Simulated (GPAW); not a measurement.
# MgAl2Si2 (P-3m1) in GPAW: convergence with density grid spacing (A)

Aim: find how far density grid spacing (A) must go before the results for MgAl2Si2 settle, at r2SCAN. This setting moves, with any that are tied to it; all else stays.

All numbers are computed with GPAW 26.7.0; they aren't measurements. Logs are shortened: lines on timing, memory, paths and dates and some standing lists are left out, and cuts for length are marked. The log counts tension as positive stress, the text compression.

## (1) The crystal as given

The structure is trigonal, space group P-3m1 (No. 164). Conventional cell: a = 4.083 Å, b = 4.083 Å, c = 6.679 Å, α = 90.00°, β = 90.00°, γ = 120.00°. Si (site symmetry 3m) is surrounded by 4 Al at 2.49 to 2.61 Å and 3 Mg at 2.86 Å. Al (site symmetry 3m) has 4 Si at 2.49 to 2.61 Å as nearest neighbours. Mg (site symmetry -3m) has 6 Si at 2.86 Å as nearest neighbours.

The cell comes from a database or a generator and needn't be the stable form of this composition.

## (2) With density grid spacing (A) 0.24

Input file run.py:

```python
from ase.dft.bandgap import bandgap
from ase.io import read, write
from ase.units import GPa
from gpaw import GPAW, PW

atoms = read('POSCAR')

calc = GPAW(mode=PW(800),
            h=0.24,
            xc='MGGA_X_R2SCAN+MGGA_C_R2SCAN',
            kpts={'size': (5, 5, 3), 'gamma': True},
            occupations={'name': 'fermi-dirac', 'width': 0.05},
            nbands=24,
            convergence={'density': 1e-05, 'energy': 1e-05},
            maxiter=100,
            txt='gpaw.txt')
atoms.calc = calc
energy = atoms.get_potential_energy()
forces = atoms.get_forces()
stress = atoms.get_stress()
calc.write('gs.gpw')
write('result.traj', atoms)
print(f'Energy: {energy:.6f} eV')
print('Forces (eV/A):')
print(forces.round(4))
print('Stress (GPa):', (stress / GPa).round(3))
print('Fermi level:', round(calc.get_fermi_level(), 4), 'eV')
print(f'Gap: {bandgap(calc)[0]:.4f} eV, direct: {bandgap(calc, direct=True)[0]:.4f} eV')
```

Input file POSCAR:

```
MgAl2Si2
1.0
    4.0833765636      0.0000000000      0.0000000000
   -2.0416882818      3.5363078373      0.0000000000
    0.0000000000      0.0000000000      6.6794630000
Si Al Mg
2 2 1
Direct
    0.6666666667      0.3333333333      0.7563350000
    0.3333333333      0.6666666667      0.2436650000
    0.6666666667      0.3333333333      0.3652980000
    0.3333333333      0.6666666667      0.6347020000
    0.0000000000      0.0000000000      0.0000000000
```

Potentials or basis: GPAW PAW data sets (gpaw-data 1.2.1), pw.

Command:

```bash
OMP_NUM_THREADS=1 python run.py
```

It took 1.8 s on 1 thread of Arm Neoverse V1, shared host; peak memory 0.23 GiB.

The input was rejected before any iteration.

## (3) With density grid spacing (A) 0.2

run.py, as its differences from that of step 2:

```diff
@@ -8,3 +8,3 @@
 calc = GPAW(mode=PW(800),
-            h=0.24,
+            h=0.2,
             xc='MGGA_X_R2SCAN+MGGA_C_R2SCAN',
```

POSCAR is that of step 2.

Potentials or basis: GPAW PAW data sets (gpaw-data 1.2.1), pw.

Command:

```bash
OMP_NUM_THREADS=1 python run.py
```

Wall time 58 s (1 thread of Arm Neoverse V1, shared host); peak memory 0.29 GiB.

Results:

| Property | Result |
| --- | --- |
| Free energy | -34.8279 eV |
| Pressure | -1.0 GPa |
| Largest force | 0.215 eV/Å |
| Band gap on the k mesh | none (metal or under the smearing width) |

## (4) With density grid spacing (A) 0.17

run.py, as its differences from that of step 3:

```diff
@@ -8,3 +8,3 @@
 calc = GPAW(mode=PW(800),
-            h=0.2,
+            h=0.17,
             xc='MGGA_X_R2SCAN+MGGA_C_R2SCAN',
```

POSCAR is that of step 3.

Command:

```bash
OMP_NUM_THREADS=1 python run.py
```

Wall time 62 s (1 thread of Arm Neoverse V1, shared host); peak memory 0.3 GiB.

Results:

```
Free energy            : -34.8282 eV
Pressure               : -1.0 GPa
Largest force          : 0.215 eV/Å
Band gap on the k mesh : none (metal or under the smearing width)
```

## (5) With density grid spacing (A) 0.15

run.py, as its differences from that of step 4:

```diff
@@ -8,3 +8,3 @@
 calc = GPAW(mode=PW(800),
-            h=0.17,
+            h=0.15,
             xc='MGGA_X_R2SCAN+MGGA_C_R2SCAN',
```

POSCAR is that of step 4.

Command:

```bash
OMP_NUM_THREADS=1 python run.py
```

Wall time 98 s (1 thread of Arm Neoverse V1, shared host); peak memory 0.32 GiB.

Results (log left out):

* Free energy: -34.8284 eV
* Pressure: -1.0 GPa
* Largest force: 0.215 eV/Å
* Band gap on the k mesh: none (metal or under the smearing width)

## (6) With density grid spacing (A) 0.13

run.py, as its differences from that of step 5:

```diff
@@ -8,3 +8,3 @@
 calc = GPAW(mode=PW(800),
-            h=0.15,
+            h=0.13,
             xc='MGGA_X_R2SCAN+MGGA_C_R2SCAN',
```

POSCAR is that of step 5.

Potentials or basis: GPAW PAW data sets (gpaw-data 1.2.1), pw.

Command:

```bash
OMP_NUM_THREADS=1 python run.py
```

Run time: 1.7 min. Hardware: 1 thread of Arm Neoverse V1, shared host; peak memory 0.35 GiB.

Results (log left out):

```yaml
Free_energy: -34.8285 eV
Pressure: -1.0 GPa
Largest_force: 0.215 eV/Å
Band_gap_on_the_k_mesh: none (metal or under the smearing width)
```

## (7) With density grid spacing (A) 0.11

run.py, as its differences from that of step 6:

```diff
@@ -8,3 +8,3 @@
 calc = GPAW(mode=PW(800),
-            h=0.13,
+            h=0.11,
             xc='MGGA_X_R2SCAN+MGGA_C_R2SCAN',
```

POSCAR is that of step 6.

Command:

```bash
OMP_NUM_THREADS=1 python run.py
```

Wall time 4.1 min (1 thread of Arm Neoverse V1, shared host); peak memory 0.43 GiB.

It converged, with:

```yaml
Free_energy: -34.8286 eV
Pressure: -1.0 GPa
Largest_force: 0.215 eV/Å
Band_gap_on_the_k_mesh: none (metal or under the smearing width)
```

## (8) With density grid spacing (A) 0.09

run.py, as its differences from that of step 7:

```diff
@@ -8,3 +8,3 @@
 calc = GPAW(mode=PW(800),
-            h=0.11,
+            h=0.09,
             xc='MGGA_X_R2SCAN+MGGA_C_R2SCAN',
```

POSCAR is that of step 7.

Potentials or basis: GPAW PAW data sets (gpaw-data 1.2.1), pw.

Command:

```bash
OMP_NUM_THREADS=1 python run.py
```

gpaw.txt:

```text
__  _  _
 | _ |_)|_||  |
 |__||  | ||/\| - 26.7.0

Input parameters:
  mode=PW(ecut=800.0),
  convergence={'density': 1e-05, 'energy': 1e-05},
  h=0.09,
  kpts=MonkhorstPack(size=(5, 5, 3), gamma=True),
  maxiter=100,
  nbands=24,
  occupations=Occupations(name='fermi-dirac', width=0.05),
  xc=XC(name='MGGA_X_R2SCAN+MGGA_C_R2SCAN')

Diagonalizing LCAO Hamiltonian
Converting LCAO to pw mode

             Si
         Al

         Si  Al

       Mg

Atoms  # Å, Bohr magnetons
|   | symbol |         x |        y |        z |    initial magnetic moments |
|---|--------|-----------|----------|----------|-----------------------------|
| 0 |     Si |  2.041688 | 1.178769 | 5.051912 | ( 0.0000,  0.0000,  0.0000) |
| 1 |     Si | -0.000000 | 2.357539 | 1.627551 | ( 0.0000,  0.0000,  0.0000) |
| 2 |     Al |  2.041688 | 1.178769 | 2.439994 | ( 0.0000,  0.0000,  0.0000) |
| 3 |     Al | -0.000000 | 2.357539 | 4.239469 | ( 0.0000,  0.0000,  0.0000) |
| 4 |     Mg |  0.000000 | 0.000000 | 0.000000 | ( 0.0000,  0.0000,  0.0000) |

Unit cell  # Å
| periodic |         x |        y |        z |  lengths |     angles |
|----------|-----------|----------|----------|----------|------------|
|      yes |  4.083377 | 0.000000 | 0.000000 | 4.083377 |  90.000000 |
|      yes | -2.041688 | 3.536308 | 0.000000 | 4.083377 |  90.000000 |
|      yes |  0.000000 | 0.000000 | 6.679463 | 6.679463 | 120.000000 |

Number of symmetries: 12
Symmetry operations  # r_c * U_cc + t_c -> r_c
|    | kind |            matrix            |
|----|------|------------------------------|
|  0 |  σ   |  1, 1, 0,  0,-1, 0,  0, 0, 1 |
|  1 |  S6  |  1, 1, 0, -1, 0, 0,  0, 0,-1 |
|  2 |  E   |  1, 0, 0,  0, 1, 0,  0, 0, 1 |
|  3 |  C2  |  1, 0, 0, -1,-1, 0,  0, 0,-1 |
|  4 |  C2  |  0, 1, 0,  1, 0, 0,  0, 0,-1 |
|  5 |  C3  |  0, 1, 0, -1,-1, 0,  0, 0, 1 |
|  6 |  S6  |  0,-1, 0,  1, 1, 0,  0, 0,-1 |
|  7 |  σ   |  0,-1, 0, -1, 0, 0,  0, 0, 1 |
|  8 |  σ   | -1, 0, 0,  1, 1, 0,  0, 0, 1 |
|  9 |  i   | -1, 0, 0,  0,-1, 0,  0, 0,-1 |
| 10 |  C3  | -1,-1, 0,  1, 0, 0,  0, 0, 1 |
| 11 |  C2  | -1,-1, 0,  0, 1, 0,  0, 0,-1 |

BZ-sampling:
  Number of BZ points: 75
  Number of IBZ points: 12

  Monkhorst-Pack size: [5, 5, 3]
  Monkhorst-Pack shift: [0, 0, 0]

K-points  # in reciprocal-cell coordinates
|     |                                coordinates |     weight |
|-----|--------------------------------------------|------------|
|   0 | (  0.00000000,   0.00000000,   0.00000000) | 0.01333333 |
|   1 | (  0.00000000,   0.00000000,   0.33333333) | 0.02666667 |
|   2 | (  0.20000000,   0.00000000,  -0.33333333) | 0.08000000 |
|   3 | (  0.20000000,   0.00000000,   0.00000000) | 0.08000000 |
|   4 | (  0.20000000,   0.00000000,   0.33333333) | 0.08000000 |
|   5 | (  0.40000000,  -0.20000000,   0.00000000) | 0.08000000 |
|   6 | (  0.40000000,  -0.20000000,   0.33333333) | 0.16000000 |
|   7 | (  0.40000000,   0.00000000,  -0.33333333) | 0.08000000 |
|   8 | (  0.40000000,   0.00000000,   0.00000000) | 0.08000000 |
|   9 | (  0.40000000,   0.00000000,   0.33333333) | 0.08000000 |
| ... |                                            |            |
|  11 | (  0.40000000,   0.40000000,   0.33333333) | 0.16000000 |

Plane wave coefficients: 4968
Cutoff: 800.0 eV

Spin-components: 1 (collinear spins)
Bands:           24
Projectors:      25
Spin-degeneracy: 2
Datatype:        complex128

Parallelization:
  kpt:    1
  domain: 1
  band:   1

Density:
  Valence electrons: 24.0
  Components: 1
  Grid points: [48 48 75]
  Charge: 0.0  # |e|

Potential:
  Grid points: [48 48 75]

species:
  Si:
    name:    Silicon
    Z:       14.0
    valence: 4
    core:    10
    charge:  0.0  # [|e|]
    compensation charges:
      type: gauss
      rc: 0.33  # [Å]
      lmax: 2
    cutoffs:
      filter: 1.86  # [Å]
      core: 2.06  # [Å]
    projectors
    | kind |    occ | energy [eV] | rcut [Å] |
    |------|--------|-------------|----------|
    |   3s |  2.000 |     -10.812 |    1.058 |
    |   3p |  2.000 |      -4.081 |    1.058 |
    |    s |        |      16.399 |    1.058 |
    |    p |        |      23.130 |    1.058 |
    |    d |        |       0.000 |    1.058 |

    Using partial waves for Si as LCAO basis

  Al:
    name:    Aluminium
    Z:       13.0
    valence: 3
    core:    10
    charge:  0.0  # [|e|]
    compensation charges:
      type: gauss
      rc: 0.34  # [Å]
      lmax: 2
    cutoffs:
      filter: 1.91  # [Å]
      core: 2.36  # [Å]
    projectors
    | kind |    occ | energy [eV] | rcut [Å] |
    |------|--------|-------------|----------|
    |   3s |  2.000 |      -7.753 |    1.085 |
    |   3p |  1.000 |      -2.712 |    1.085 |
    |    s |        |      19.459 |    1.085 |
    |    p |        |      24.499 |    1.085 |
    |    d |        |       0.000 |    1.085 |

    Using partial waves for Al as LCAO basis

  Mg:
    name:    Magnesium
    Z:       12.0
    valence: 10
    core:    2
    charge:  0.0  # [|e|]
    compensation charges:
      type: gauss
      rc: 0.33  # [Å]
      lmax: 2
    cutoffs:
      filter: 1.86  # [Å]
      core: 0.54  # [Å]
    projectors
    | kind |    occ | energy [eV] | rcut [Å] |
    |------|--------|-------------|----------|
    |   2s |  2.000 |     -79.840 |    1.090 |
    |   3s |  2.000 |      -4.705 |    1.090 |
    |   2p |  6.000 |     -46.613 |    1.085 |
    |   3p |  0.000 |      -1.330 |    1.085 |
    |    d |        |       0.000 |    1.037 |

    Using partial waves for Mg as LCAO basis

Reference energy: -34429.179919  # eV

eigensolver:
  PPCG
  Converge bands: occupied
  niter=2

density mixing:
  MSR1-Mixer
  Pratt-step length: 0.05
  Maximum mixing coefficient: 0.75
  Old densities: 10
  SVD Regularization: 0.005
  Good broyden scale: 1.0
  Trust region scale: 1.0
  Backstep threshold: 4.0
  History deletion threshold: 6.0
  Fourier metric: weight=20.0, sigma=0.015

occupation numbers:
  Fermi-Dirac:
    width: 0.0500  # eV

poisson solver:
  ecut: 6400.0  # eV

xc functional:
  name: MGGA_X_R2SCAN+MGGA_C_R2SCAN with 2 nearest neighbor stencil

convergence criteria:
- Maximum integral of absolute [dens]ity change: 1e-05 electrons / valence electron
- Maximum [total energy] change in last 3 cyles: 1e-05 eV / valence electron
- Maximum integral of absolute [eigenst]ate change: 4e-08 eV^2 / valence electron
maximum number of iterations: 100

SCF iterations
|iter     | |      energy | eigst |  dens |
|---------|-|-------------|-------|-------|
|iter:   1| |  -37.497824 | +0.25 |       |
|iter:   2| |  -35.110090 | -1.51 | -0.96 |
|iter:   3| |  -34.950478 | -1.46 | -0.96 |
|iter:   4| |  -34.954766 | -2.06 | -1.31 |
|iter:   5| |  -34.823437 | -2.63 | -1.50 |
|iter:   6| |  -34.824011 | -3.48 | -2.10 |
|iter:   7| |  -34.824324 | -4.45 | -2.54 |
|iter:   8| |  -34.824367 | -5.37 | -3.19 |
|iter:   9| |  -34.824366c| -6.72 | -4.01 |
|iter:  10| |  -34.824366c| -7.89c| -4.57 |
|iter:  11| |  -34.824366c| -8.26c| -5.23c|

Converged in 11 steps
Energy contributions relative to reference atoms: (reference = -34429.179919)

Energy contributions:
  Kinetic:          16.987287
  Coulomb:          -9.944425
  Zero:             -0.088422
  External:          0.000000
  Xc:              -41.774556
  Entropy:          -0.008500
  Spinorbit:         0.000000
  ----------------------------
  Free energy:     -34.828616
  Extrapolated:    -34.824366

dipole moment: (-2.914949, -5.048840, -9.536369)  # |e|*Ang

Fermi level: 5.654
Eigenvalues  # (at kpt = [0.000, 0.000, 0.000])
| band index |      eig [eV] | occ [0-2] |
|------------|---------------|-----------|
|          0 |       -74.300 |     2.000 |
|          1 |       -39.430 |     2.000 |
|          2 |       -39.420 |     2.000 |
|          3 |       -39.420 |     2.000 |
|          4 |        -5.966 |     2.000 |
|          5 |        -3.571 |     2.000 |
[... 9 lines left out ...]
|         15 |         8.550 |     0.000 |
|         16 |         9.251 |     0.000 |
|        ... |               |           |
|         23 |        12.289 |     0.000 |

No gap
No difference between direct/indirect transitions

Forces  # eV/Ang
|        x |        y |        z |
|----------|----------|----------|
| -0.00000 |  0.00000 | -0.21536 |  # Si   0
|  0.00000 |  0.00000 |  0.21536 |  # Si   1
| -0.00000 | -0.00000 |  0.03746 |  # Al   2
|  0.00000 |  0.00000 | -0.03746 |  # Al   3
|  0.00000 |  0.00000 |  0.00000 |  # Mg   4

Stress tensor  # eV/Ang^3
|        x |        y |        z |
|----------|----------|----------|
| 0.004525 | 0.000000 | 0.000000 |
| 0.000000 | 0.004525 | 0.000000 |
| 0.000000 | 0.000000 | 0.008963 |

# Writing to gs.gpw (mode='')
```

stdout:

```text
Energy: -34.824366 eV
Forces (eV/A):
[[-0.      0.     -0.2154]
 [ 0.      0.      0.2154]
 [-0.     -0.      0.0375]
 [ 0.      0.     -0.0375]
 [ 0.      0.      0.    ]]
Stress (GPa): [0.725 0.725 1.436 0.    0.    0.   ]
Fermi level: 5.6536 eV
Gap: 0.0000 eV, direct: 0.0000 eV
```

Wall time 6.7 min (1 thread of Arm Neoverse V1, shared host); peak memory 0.57 GiB.

What came out:

| Property | Result |
| --- | --- |
| Free energy | -34.8286 eV |
| Pressure | -1.0 GPa |
| Largest force | 0.215 eV/Å |
| Band gap on the k mesh | none (metal or under the smearing width) |

## (9) Result

```
density grid spacing (A)  energy less the tightest run, at zero smearing (meV/atom)  SCF cycles  CPU time (s)  peak memory (GiB)
                    0.24                                                    refused           -             -                  -
                     0.2                                                       0.15          11            57               0.29
                    0.17                                                       0.09          11            62                0.3
                    0.15                                                       0.05          11            98               0.32
                    0.13                                                       0.02          11           100               0.35
                    0.11                                                       0.01          11           250               0.43
                    0.09                                                       0.00          11           400               0.57
```

Against the tightest run, the energy stays within 1 meV/atom from 0.2 on. The tightest run that finished is the yardstick and may itself not be fully converged.

Caveats: the PAW data sets were made with another functional, which shifts forces and pressure a little.
